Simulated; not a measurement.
# GaC3: single points about a listed cell

How do energy, forces, pressure and gap of GaC3 change under further strains and shifts, swapped elements, distortions that keep the symmetry? Each case is one self-consistent run.

Method: DFT PBE, scalar-relativistic, plane waves, PAW.

## Step 1: The structure to begin with

The structure is cubic, space group Pm-3m (No. 221). Conventional cell: a = 3.319 Å, b = 3.319 Å, c = 3.319 Å, α = 90.00°, β = 90.00°, γ = 90.00°. Ga (site symmetry m-3m) has 12 C at 2.35 Å as nearest neighbours. Around C (site symmetry 4/mmm) lie 4 Ga at 2.35 Å and 8 C at 2.35 Å.

Coordinates:

```
CELL_PARAMETERS angstrom
3.31895 0.00000 0.00000
0.00000 3.31895 0.00000
0.00000 0.00000 3.31895
ATOMIC_POSITIONS crystal
Ga 0.00000 0.00000 0.00000
C 0.00000 0.50000 0.50000
C 0.50000 0.00000 0.50000
C 0.50000 0.50000 0.00000
```

The structure comes from the Materials Project (structure only).

## Step 2: Substitution of an element, cell strained: Ga → Tl, first probe

The change: Tl takes all sites of Ga, and lengths are scaled by 1.039 as a first guess of the size; strain xx, yy, zz, yz, xz, xy = -2.8, -2.8, -2.8, +0.0, +0.0, +0.0 %.

File input.yaml:

```yaml
crystal:
  lattice:
    - [3.3526627462, 0.0, 0.0]
    - [0.0, 3.3526627462, 0.0]
    - [0.0, 0.0, 3.3526627462]
  atoms:
    - { symbol: Tl, position: [0.0, 0.0, 0.0] }
    - { symbol: C, position: [0.0, 0.5, 0.5] }
    - { symbol: C, position: [0.5, 0.0, 0.5] }
    - { symbol: C, position: [0.5, 0.5, 0.0] }
basis:
  ecutwfc: 420
kpoints:
  mp_grid: { grid: [6, 6, 6] }
hamiltonian:
  xc: pbe
scf:
  occupations: { method: gaussian, width: 0.1 }
output:
  forces: true
  stress: true
  eigenvalues: true
```

On the command line:

```
dft run input.yaml --threads 1 --pin off --max-ram 1331MiB --backend cpu --events-out ev --progress --plain --runs-dir out
```

What it wrote, shortened:

```text
Warning: RAYON_NUM_THREADS=1 ignored (pool sized by the plan → 1); use --threads N
[...]
Pseudopotentials: kind: paw
Pseudopotential: Tl, paw, valence charge 13, recommended cutoff 420 eV (normal), Tl.paw
Pseudopotential: C, paw, valence charge 4, recommended cutoff 420 eV (normal), C.paw
Functional definition: PBE
[...]
Crystal: 4 atoms, lattice volume = 37.685 Å³
Basis set: ecut = 420 eV, 739 PW (Γ), exchange–correlation on 48×48×48 points (8 copies of the dense FFT grid, shifted against one another)
Bands: 17, of which v1, the nominal top of the filled ones, is band 13 counted from 1 (12 counted from 0)
Symmetry: 48 space group operations
Space group: Pm-3m (ITA 221), of the structure as read, at distance tolerance 3.4e-5 Å
k-points: 20 of 216
[...]
SCF iter   1: F=—  HF=-12180.278932 eV  |F-HF|=—  |Δ(HF+E_count)|=         —  Δρ=8.68e-3  dr2=1.04e-2  ethr=1.77e-3  ⟨swp⟩=5.3  Hψ=1640  notcnv=0
[...]
SCF iter   6: F=-12180.278567 eV  HF=-12180.278567 eV  |F-HF|=9.62e-10  |Δ(HF+E_count)|=   4.41e-9  Δρ=2.69e-6  dr2=8.99e-10  ethr=5.26e-11  ⟨swp⟩=1.8  Hψ=1071  notcnv=0
[...]
SCF converged after 6 iterations
Free energy (F): -12180.278567 eV
[...]
E sigma→0 (E₀):  -12180.275523 eV
Entropy (-TS):   -0.006088 eV (-1.522 meV/atom)
Fermi energy:    14.925677 eV
[...]
--- Forces (eV/Å), atoms counted from 1 ---
  atom   1  Tl    -0.00000000     0.00000000     0.00000000
  atom   2  C      0.00000000     0.00000000    -0.00000000
  atom   3  C      0.00000000    -0.00000000    -0.00000000
  atom   4  C      0.00000000    -0.00000000    -0.00000000
[...]
--- Stress (GPa, compression-positive) ---
       52.201958       0.000000       0.000000
       -0.000000      52.201958       0.000000
        0.000000       0.000000      52.201958
  P = ⅓ Tr σ = 52.2020 GPa (522.020 kbar)
--- Band table (eV; the first three rows and the last of 20) ---
  k-point 0: bands = ["-2.5536", "1.6109", "1.6109", "3.0396", "3.0396", "3.0396", "9.0699", "9.0699", "9.0699", "9.3371", "9.3371", "14.7636", "15.0451", "15.0451", "15.0451", "18.4109", "18.4109"]
[...]
```

Wall time 2 s (1 thread of an x86-64 CPU, shared host); peak memory 0.3 GiB.

## Step 3: One element swapped, cell strained: Ga → Tl

Changes to input.yaml since step 2:

```diff
@@ -13,3 +13,3 @@
 kpoints:
-  mp_grid: { grid: [6, 6, 6] }
+  mp_grid: { grid: [12, 12, 12] }
 hamiltonian:
@@ -22 +22,2 @@
   eigenvalues: true
+  populations: true
```

On the command line:

```
dft run input.yaml --threads 1 --pin off --max-ram 1331MiB --backend cpu --events-out ev --progress --plain --runs-dir out
```

What it wrote, shortened:

```text
Warning: RAYON_NUM_THREADS=1 ignored (pool sized by the plan → 1); use --threads N
[...]
Pseudopotentials: kind: paw
Pseudopotential: Tl, paw, valence charge 13, recommended cutoff 420 eV (normal), Tl.paw
Pseudopotential: C, paw, valence charge 4, recommended cutoff 420 eV (normal), C.paw
Functional definition: PBE
[...]
Crystal: 4 atoms, lattice volume = 37.685 Å³
Basis set: ecut = 420 eV, 739 PW (Γ), exchange–correlation on 48×48×48 points (8 copies of the dense FFT grid, shifted against one another)
Bands: 17, of which v1, the nominal top of the filled ones, is band 13 counted from 1 (12 counted from 0)
Symmetry: 48 space group operations
Space group: Pm-3m (ITA 221), of the structure as read, at distance tolerance 3.4e-5 Å
k-points: 84 of 1728
[...]
SCF iter   1: F=—  HF=-12180.251251 eV  |F-HF|=—  |Δ(HF+E_count)|=         —  Δρ=1.15e-2  dr2=2.41e-2  ethr=1.77e-3  ⟨swp⟩=5.5  Hψ=6988  notcnv=0
[...]
E sigma→0 (E₀):  -12180.239025 eV
Entropy (-TS):   -0.016013 eV (-4.003 meV/atom)
Fermi energy:    14.872495 eV
[...]
--- Forces (eV/Å), atoms counted from 1 ---
  atom   1  Tl    -0.00000000     0.00000000     0.00000000
  atom   2  C      0.00000000    -0.00000000     0.00000000
  atom   3  C     -0.00000000    -0.00000000     0.00000000
  atom   4  C      0.00000000     0.00000000     0.00000000
[...]
--- Stress (GPa, compression-positive) ---
       51.997905       0.000000       0.000000
        0.000000      51.997905       0.000000
        0.000000       0.000000      51.997905
  P = ⅓ Tr σ = 51.9979 GPa (519.979 kbar)
--- Band table (eV; the first three rows and the last of 84) ---
  k-point 0: bands = ["-2.5471", "1.5595", "1.5595", "2.9766", "2.9766", "2.9766", "9.0851", "9.0851", "9.0851", "9.3463", "9.3463", "14.7578", "15.0580", "15.0580", "15.0580", "18.4457", "18.4457"]
[...]
--- Löwdin populations: 4 sites ---
  site symbol       q [e]
     0     Tl     12.1423
     1      C      4.2439
     2      C      4.2439
     3      C      4.2439
  spilling = 0.005036 (of n_electrons = 25.000000)
```

Run time: 7.1 s. Hardware: 1 thread of an x86-64 CPU, shared host; peak memory 0.34 GiB.

By site:

| atom | Löwdin electrons |
| --- | --- |
| Tl1 | 12.14 |
| C2 | 4.24 |
| C3 | 4.24 |
| C4 | 4.24 |

## Step 4: A distortion that keeps the symmetry

What differs from the listed cell: strain xx, yy, zz, yz, xz, xy = -2.1, -2.1, -2.1, +0.0, +0.0, +0.0 %.

Changes to input.yaml since step 3:

```diff
@@ -2,7 +2,7 @@
   lattice:
-    - [3.3526627462, 0.0, 0.0]
-    - [0.0, 3.3526627462, 0.0]
-    - [0.0, 0.0, 3.3526627462]
+    - [3.2489845762, 0.0, 0.0]
+    - [0.0, 3.2489845762, 0.0]
+    - [0.0, 0.0, 3.2489845762]
   atoms:
-    - { symbol: Tl, position: [0.0, 0.0, 0.0] }
+    - { symbol: Ga, position: [0.0, 0.0, 0.0] }
     - { symbol: C, position: [0.0, 0.5, 0.5] }
```

On the command line:

```
dft run input.yaml --threads 1 --pin off --max-ram 1331MiB --backend cpu --events-out ev --progress --plain --runs-dir out
```

What it wrote, shortened:

```text
Warning: RAYON_NUM_THREADS=1 ignored (pool sized by the plan → 1); use --threads N
[...]
Pseudopotentials: kind: paw
Pseudopotential: Ga, paw, valence charge 13, recommended cutoff 420 eV (normal), Ga.paw
Pseudopotential: C, paw, valence charge 4, recommended cutoff 420 eV (normal), C.paw
Functional definition: PBE
[...]
Crystal: 4 atoms, lattice volume = 34.296 Å³
Basis set: ecut = 420 eV, 691 PW (Γ), exchange–correlation on 48×48×48 points (8 copies of the dense FFT grid, shifted against one another)
Bands: 17, of which v1, the nominal top of the filled ones, is band 13 counted from 1 (12 counted from 0)
Symmetry: 48 space group operations
Space group: Pm-3m (ITA 221), of the structure as read, at distance tolerance 3.2e-5 Å
k-points: 84 of 1728
[...]
SCF iter   1: F=—  HF=-4522.815080 eV  |F-HF|=—  |Δ(HF+E_count)|=         —  Δρ=8.06e-3  dr2=1.05e-2  ethr=1.77e-3  ⟨swp⟩=4.1  Hψ=6061  notcnv=0
[...]
E sigma→0 (E₀):  -4522.809355 eV
Entropy (-TS):   -0.007172 eV (-1.793 meV/atom)
Fermi energy:    12.438625 eV
[...]
--- Forces (eV/Å), atoms counted from 1 ---
  atom   1  Ga    -0.00000000     0.00000000    -0.00000000
  atom   2  C      0.00000000     0.00000000    -0.00000000
  atom   3  C     -0.00000000    -0.00000000    -0.00000000
  atom   4  C      0.00000000     0.00000000     0.00000000
[...]
--- Stress (GPa, compression-positive) ---
       13.339395       0.000000       0.000000
        0.000000      13.339395       0.000000
       -0.000000       0.000000      13.339395
  P = ⅓ Tr σ = 13.3394 GPa (133.394 kbar)
--- Band table (eV; the first three rows and the last of 84) ---
  k-point 0: bands = ["-5.0212", "-2.9560", "-2.9560", "-2.7055", "-2.7055", "-2.7055", "6.1969", "6.1969", "6.5173", "6.5173", "6.5173", "12.5550", "13.6043", "13.6043", "13.6043", "16.4144", "16.4144"]
[...]
--- Löwdin populations: 4 sites ---
  site symbol       q [e]
     0     Ga     12.3251
     1      C      4.1916
     2      C      4.1916
     3      C      4.1916
  spilling = 0.004001 (of n_electrons = 25.000000)
```

It took 6.9 s on 1 thread of an x86-64 CPU, shared host; peak memory 0.34 GiB.

By site:

| atom | Löwdin electrons |
| --- | --- |
| Ga1 | 12.33 |
| C2 | 4.19 |
| C3 | 4.19 |
| C4 | 4.19 |

## Step 5: Changed: lower_state_search off, spin_polarized true

Changes to input.yaml since step 4:

```diff
@@ -18,6 +18,8 @@
   occupations: { method: gaussian, width: 0.1 }
+  lower_state_search: "off"
 output:
   forces: true
+  eigenvalues: true
   stress: true
-  eigenvalues: true
-  populations: true
+magnetization:
+  spin_polarized: true
```

On the command line:

```
dft run input.yaml --threads 1 --pin off --max-ram 1331MiB --backend cpu --events-out ev --progress --plain --runs-dir out
```

What it wrote, shortened:

```text
Warning: RAYON_NUM_THREADS=1 ignored (pool sized by the plan → 1); use --threads N
[...]
Pseudopotentials: kind: paw
Pseudopotential: Ga, paw, valence charge 13, recommended cutoff 420 eV (normal), Ga.paw
Pseudopotential: C, paw, valence charge 4, recommended cutoff 420 eV (normal), C.paw
Functional definition: PBE
[...]
Crystal: 4 atoms, lattice volume = 34.296 Å³
Basis set: ecut = 420 eV, 691 PW (Γ), exchange–correlation on 48×48×48 points (8 copies of the dense FFT grid, shifted against one another)
Bands: 17, of which v1, the nominal top of the filled ones, is band 13 counted from 1 (12 counted from 0)
Symmetry: 48 space group operations
Space group: Pm-3m (ITA 221), of the structure as read, at distance tolerance 3.2e-5 Å
k-points: 84 of 1728
[...]
Per-site moments (μB) at R_I (Å): [(0.0, 0.9476688481431275), (0.0, 0.9476688481431275), (0.0, 0.9476688481431275), (0.0, 0.9476688481431275)]
Free energy (F): -4522.812941 eV
[...]
E sigma→0 (E₀):  -4522.809355 eV
Entropy (-TS):   -0.007173 eV (-1.793 meV/atom)
Fermi energy:    12.438687 eV
[...]
--- Forces (eV/Å), atoms counted from 1 ---
  atom   1  Ga    -0.00000000     0.00000000     0.00000000
  atom   2  C      0.00000000     0.00000000     0.00000000
  atom   3  C      0.00000000    -0.00000000    -0.00000000
  atom   4  C     -0.00000000    -0.00000000     0.00000000
[...]
--- Stress (GPa, compression-positive) ---
       13.339951       0.000000       0.000000
        0.000000      13.339951       0.000000
       -0.000000       0.000000      13.339951
  P = ⅓ Tr σ = 13.3400 GPa (133.400 kbar)
--- Band table (eV; the first three rows and the last of 168) ---
  k-point 0 ↑: bands = ["-5.0212", "-2.9559", "-2.9559", "-2.7054", "-2.7054", "-2.7054", "6.1970", "6.1970", "6.5173", "6.5173", "6.5173", "12.5550", "13.6044", "13.6044", "13.6044", "16.4145", "16.4145"]
[...]
```

It took 10 s on 1 thread of an x86-64 CPU, shared host; peak memory 0.37 GiB.

| run | ending | energy change | pressure (GPa) | gap (eV) | force (eV/Å) | cycles | time |
| --- | --- | --- | --- | --- | --- | --- | --- |
| step 4 | converged | 0 | 13.3 | 0.00 | 0.00 | 6 | 6.9 s |
| variant | converged | 0.0 meV/atom | 13.3 | 0.00 | 0.00 | 10 | 10 s |


(Continued in part 2 of 2.)
